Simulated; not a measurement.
# TiB: response to strain

TiB is deformed so: equal xy, yz and zx engineering shear strains of +1 %. What stress and forces result, by LAPW, PAW and all-electron datasets made for the crystal?

Method: DFT LDA, scalar-relativistic.

**1. Starting point**

Symmetry: F-43m, No. 216, cubic system. The conventional cell has a = 4.202 Å, b = 4.202 Å, c = 4.202 Å, α = 90.00°, β = 90.00°, γ = 90.00°. Ti (site symmetry -43m) has 4 B at 1.82 Å as nearest neighbours. Around B (site symmetry -43m) lie 4 Ti at 1.82 Å.

As a file:

```
Ti B
1.0
     0.00000    2.10100    2.10100
     2.10100    0.00000    2.10100
     2.10100    2.10100    0.00000
Ti B
1 1
Direct
  0.75000 0.75000 0.75000
  0.00000 0.00000 0.00000
```

Atoms are numbered in the order of the input: Ti1, B2.

**2. After the deformation**

Space group F-43m before, R3m after.

**3. LAPW, all electrons**

input.yaml reads:

```yaml
crystal:
  lattice:
    - [0.02101, 2.111505, 2.111505]
    - [2.111505, 0.02101, 2.111505]
    - [2.111505, 2.111505, 0.02101]
  atoms:
    - { symbol: Ti, position: [0.75, 0.75, 0.75] }
    - { symbol: B, position: [0.0, 0.0, 0.0] }
kpoints:
  mp_grid: { grid: [13, 13, 13] }
  band_path:
    path:
      - [0.0, 0.0, 0.0]
      - [-0.5, -0.5, -0.5]
      - [-0.5, -0.247543133, -0.752456867]
      - [-0.247543133, 0.247543133, -0.5]
      - [0.0, 0.0, -0.5]
      - [0.0, 0.0, 0.0]
      - [0.0, 0.3737715665, -0.3737715665]
      - [-0.3737715665, 0.0, -0.6262284335]
      - [-0.5, 0.0, -0.5]
    npoints: 5
scf:
  occupations: { method: fermi_dirac, width: 0.05 }
hamiltonian:
  xc: lda
  pseudopotentials: { kind: all_electron, lapw: { basis_error: 0.00025 } }
output:
  forces: true
  stress: true
  eigenvalues: true
```

Launch:

```console
> dft run input.yaml --threads 1 --pin off --max-ram 3072MiB --backend cpu --events-out ev --progress --plain --runs-dir out
```

Log, cut to the lines that bear on the results:

```text
LAPW: plane waves up to 11.216 Å⁻¹, error target 2.5e-4 eV per atom; small_component_spin mean_spin; B in spheres of 0.774 Å, 5 of its electrons in bands, Dirac shells []; Ti in spheres of 1.040 Å, 20 of its electrons in bands, Dirac shells []
[...]
Pseudopotentials: kind: all_electron
Pseudopotential: Ti, LAPW, valence charge 20, Koelling and Harmon's equation, gaussian nucleus
Pseudopotential: B, LAPW, valence charge 5, Koelling and Harmon's equation, gaussian nucleus
Functional definition: SPW92
[...]
Crystal: 2 atoms, lattice volume = 18.547 Å³
Basis set: ecut = 479.3252330236339 eV, 435 PW (Γ), exchange–correlation at level 2
Bands: 17, of which v1, the nominal top of the filled ones, is band 13 counted from 1 (12 counted from 0)
Symmetry: 6 space group operations
Space group: R3m (ITA 160), of the structure as read, at distance tolerance 2.6e-5 Å
k-points: 231 of 2197 (time reversal used)
[...]
SCF iter   1: F=—  HF=-23851.666690 eV  |F-HF|=—  |Δ(HF+E_count)|=         —  Δρ=1.39e-1  dr2=4.14e0  ethr=1.65e-2  ⟨swp⟩=2.0  Hψ=26320  notcnv=0
[...]
the basis was enlarged: its passes take 405.1 KiB over the memory plan, 1 of 1 planned eigensolver slots
[...]
SCF iter   7: F=-23850.160660 eV  HF=-23850.160661 eV  |F-HF|=7.00e-8  |Δ(HF+E_count)|=   2.04e-7  Δρ=1.79e-5  dr2=6.04e-8  ethr=4.73e-9  ⟨swp⟩=2.0  Hψ=11022  notcnv=0
[...]
NSCF: frozen V_eff on 41 k-points
SCF converged after 7 iterations
Free energy (F): -23850.160660 eV
[...]
E sigma→0 (E₀):  -23850.156922 eV
Entropy (-TS):   -0.007477 eV (-3.739 meV/atom)
Fermi energy:    15.483442 eV
[...]
--- Forces (eV/Å), atoms counted from 1 ---
  atom   1  Ti     0.31024315     0.31024315     0.31024315
  atom   2  B     -0.31034069    -0.31034069    -0.31034069
[...]
--- Stress (GPa, compression-positive) ---
      105.654489      -2.725805      -2.725805
       -2.725805     105.654489      -2.725805
       -2.725805      -2.725805     105.654489
  P = ⅓ Tr σ = 105.6545 GPa (1056.545 kbar)
--- Band table (eV; the first three rows and the last of 231) ---
  k-point 0: bands = ["-511.0116", "-419.4873", "-419.4815", "-419.4815", "-153.3491", "-38.7311", "-15.1663", "-15.1617", "-15.1617", "6.7427", "13.4790", "13.6117", "13.6117", "18.7429", "18.7429", "27.8832", "28.2035"]
[...]
```

Wall time 68 s (1 thread of Arm Neoverse V2, shared host); peak memory 0.6 GiB.

Read from it: pressure 105.65 GPa; no gap; largest force 0.538 eV/Å.

**4. PAW on the default files**

input.yaml reads:

```yaml
crystal:
  lattice:
    - [0.02101, 2.111505, 2.111505]
    - [2.111505, 0.02101, 2.111505]
    - [2.111505, 2.111505, 0.02101]
  atoms:
    - { symbol: Ti, position: [0.75, 0.75, 0.75] }
    - { symbol: B, position: [0.0, 0.0, 0.0] }
kpoints:
  mp_grid: { grid: [13, 13, 13] }
scf:
  occupations: { method: fermi_dirac, width: 0.05 }
hamiltonian:
  xc: lda
  pseudopotentials: { kind: paw }
output:
  forces: true
  stress: true
  eigenvalues: true
  efg: { contact_densities: true }
```

Launch:

```console
> dft run input.yaml --threads 1 --pin off --max-ram 3072MiB --backend cpu --events-out ev --progress --plain --runs-dir out
```

Log, cut to the lines that bear on the results:

```text
[...]
Pseudopotentials: kind: paw
Pseudopotential: Ti, paw, valence charge 12, recommended cutoff 420 eV (normal)
Pseudopotential: B, paw, valence charge 3, recommended cutoff 420 eV (normal)
Functional definition: SPW92
[...]
Crystal: 2 atoms, lattice volume = 18.547 Å³
Basis set: ecut = 420 eV, 339 PW (Γ)
Bands: 12, of which v1, the nominal top of the filled ones, is band 8 counted from 1 (7 counted from 0)
Symmetry: 6 space group operations
Space group: R3m (ITA 160), of the structure as read, at distance tolerance 2.6e-5 Å
k-points: 231 of 2197 (time reversal used)
[...]
SCF iter   1: F=—  HF=-2596.098534 eV  |F-HF|=—  |Δ(HF+E_count)|=         —  Δρ=1.10e-2  dr2=2.15e-2  ethr=1.77e-3  ⟨swp⟩=4.7  Hψ=13680  notcnv=0
[...]
Fermi energy:    14.956103 eV
[...]
--- Forces (eV/Å), atoms counted from 1 ---
  atom   1  Ti     0.30900319     0.30900319     0.30900319
  atom   2  B     -0.30902002    -0.30902002    -0.30902002
[...]
--- Stress (GPa, compression-positive) ---
      105.382661      -2.713437      -2.713437
       -2.713437     105.382661      -2.713437
       -2.713437      -2.713437     105.382661
  P = ⅓ Tr σ = 105.3827 GPa (1053.827 kbar)
--- PAW observables at the nuclei: V_zz in 10²¹ V/m², potentials from the cell's mean, atoms counted from 1 ---
  atom   1  Ti V_zz =    +0.184567   η = 0.0000   by run symmetry: allowed
            electrostatic potential = -2535.768752 V   contact ρ = 56427.506878 e/Å³
  atom   2  B  V_zz =    -0.041247   η = 0.0000   by run symmetry: allowed
            electrostatic potential = -335.152976 V   contact ρ = 480.853788 e/Å³
--- Band table (eV; the first three rows and the last of 231) ---
  k-point 0: bands = ["-39.2699", "-15.7000", "-15.6955", "-15.6955", "6.2168", "12.9534", "13.0858", "13.0858", "18.2144", "18.2144", "27.3519", "27.6756"]
[...]
```

It took 7.6 s on 1 thread of Arm Neoverse V2, shared host; peak memory 0.39 GiB.

Result: pressure 105.38 GPa; no gap; largest force 0.535 eV/Å; Vzz Ti1 0.18 (η = 0.00), B2 -0.04 (η = 0.00) (10²¹ V/m²).

**5. Datasets made for this crystal**

Changes to input.yaml since step 4:

```diff
@@ -14,3 +14,3 @@
   xc: lda
-  pseudopotentials: { kind: paw }
+  pseudopotentials: { kind: all_electron, datasets: crystal }
 output:
```

Launch:

```console
> dft run input.yaml --threads 1 --pin off --max-ram 3072MiB --backend cpu --events-out ev --progress --plain --runs-dir out
```

Log, cut to the lines that bear on the results:

```text
[...]
Pseudopotentials: kind: all_electron
Pseudopotential: Ti, paw, valence charge 12, recommended cutoff 440 eV (normal), Koelling and Harmon's equation, gaussian nucleus
Pseudopotential: B, paw, valence charge 5, recommended cutoff 440 eV (normal), Koelling and Harmon's equation, gaussian nucleus
Functional definition: SPW92
[...]
Crystal: 2 atoms, lattice volume = 18.547 Å³
Basis set: ecut = 440 eV, 399 PW (Γ)
Bands: 12, of which v1, the nominal top of the filled ones, is band 8 counted from 1 (7 counted from 0)
Symmetry: 6 space group operations
Space group: R3m (ITA 160), of the structure as read, at distance tolerance 2.6e-5 Å
k-points: 231 of 2197 (time reversal used)
[...]
SCF iter   1: F=—  HF=-23851.628281 eV  |F-HF|=—  |Δ(HF+E_count)|=         —  Δρ=1.58e-1  dr2=5.24e0  ethr=3.43e-2  ⟨swp⟩=2.0  Hψ=14551  notcnv=0
[...]
  atom   1  Ti     0.31015721     0.31015721     0.31015721
  atom   2  B     -0.31018046    -0.31018046    -0.31018046
[...]
--- Stress (GPa, compression-positive) ---
      105.657382      -2.724323      -2.724323
       -2.724323     105.657382      -2.724323
       -2.724323      -2.724323     105.657382
  P = ⅓ Tr σ = 105.6574 GPa (1056.574 kbar)
  It holds what live shells' own plane waves past their cutoff add
--- PAW observables at the nuclei: V_zz in 10²¹ V/m², potentials from the cell's mean, atoms counted from 1 ---
  atom   1  Ti V_zz =    +0.203573   η = 0.0000   by run symmetry: allowed
            electrostatic potential = -2532.697511 V   contact ρ = 56473.855565 e/Å³
  atom   2  B  V_zz =    -0.043661   η = 0.0000   by run symmetry: allowed
            electrostatic potential = -332.857385 V   contact ρ = 480.892507 e/Å³
--- Band table (eV; the first three rows and the last of 231) ---
  k-point 0: bands = ["-38.7310", "-15.1661", "-15.1616", "-15.1616", "6.7427", "13.4791", "13.6117", "13.6117", "18.7430", "18.7430"]
[...]
```

Run time: 27 s. Hardware: 1 thread of Arm Neoverse V2, shared host; peak memory 0.68 GiB.

In short: pressure 105.66 GPa; no gap; largest force 0.537 eV/Å; Vzz Ti1 0.20 (η = 0.00), B2 -0.04 (η = 0.00) (10²¹ V/m²).

**6. Side by side**

Stress (GPa, compression positive):

```
          method      xx      yy      zz     yz     xz     xy
            LAPW  105.65  105.65  105.65  -2.73  -2.73  -2.73
             PAW  105.38  105.38  105.38  -2.71  -2.71  -2.71
crystal datasets  105.66  105.66  105.66  -2.72  -2.72  -2.72
```

Forces (eV/Å):

```
atom  LAPW x  LAPW y  LAPW z   PAW x   PAW y   PAW z  crystal datasets x  crystal datasets y  crystal datasets z
 Ti1   0.310   0.310   0.310   0.309   0.309   0.309               0.310               0.310               0.310
  B2  -0.310  -0.310  -0.310  -0.309  -0.309  -0.309              -0.310              -0.310              -0.310
```

```
          method  pressure (GPa)  largest force (eV/Å)  Vzz Ti1 (10²¹ V/m²)  Vzz B2 (10²¹ V/m²)  SCF cycles, all passes
            LAPW          105.65                 0.538                    –                   –                       7
             PAW          105.38                 0.535                 0.18               -0.04                       6
crystal datasets          105.66                 0.537                 0.20               -0.04                       8
```

**7. Results**

| quantity | value |
| --- | --- |
| pressure | LAPW 105.65, PAW 105.38, crystal datasets 105.66 GPa |
| largest shear or deviatoric stress (LAPW) | 2.73 GPa |

What this shows: The largest part of the stress beyond the pressure is 2.73 GPa in size; the atoms are carried along and not relaxed. No run of the undeformed cell stands beside it, so the pressure holds what the given cell had before the change. Crystal datasets: stress within 0.01 GPa of LAPW, forces within 1 meV/Å.
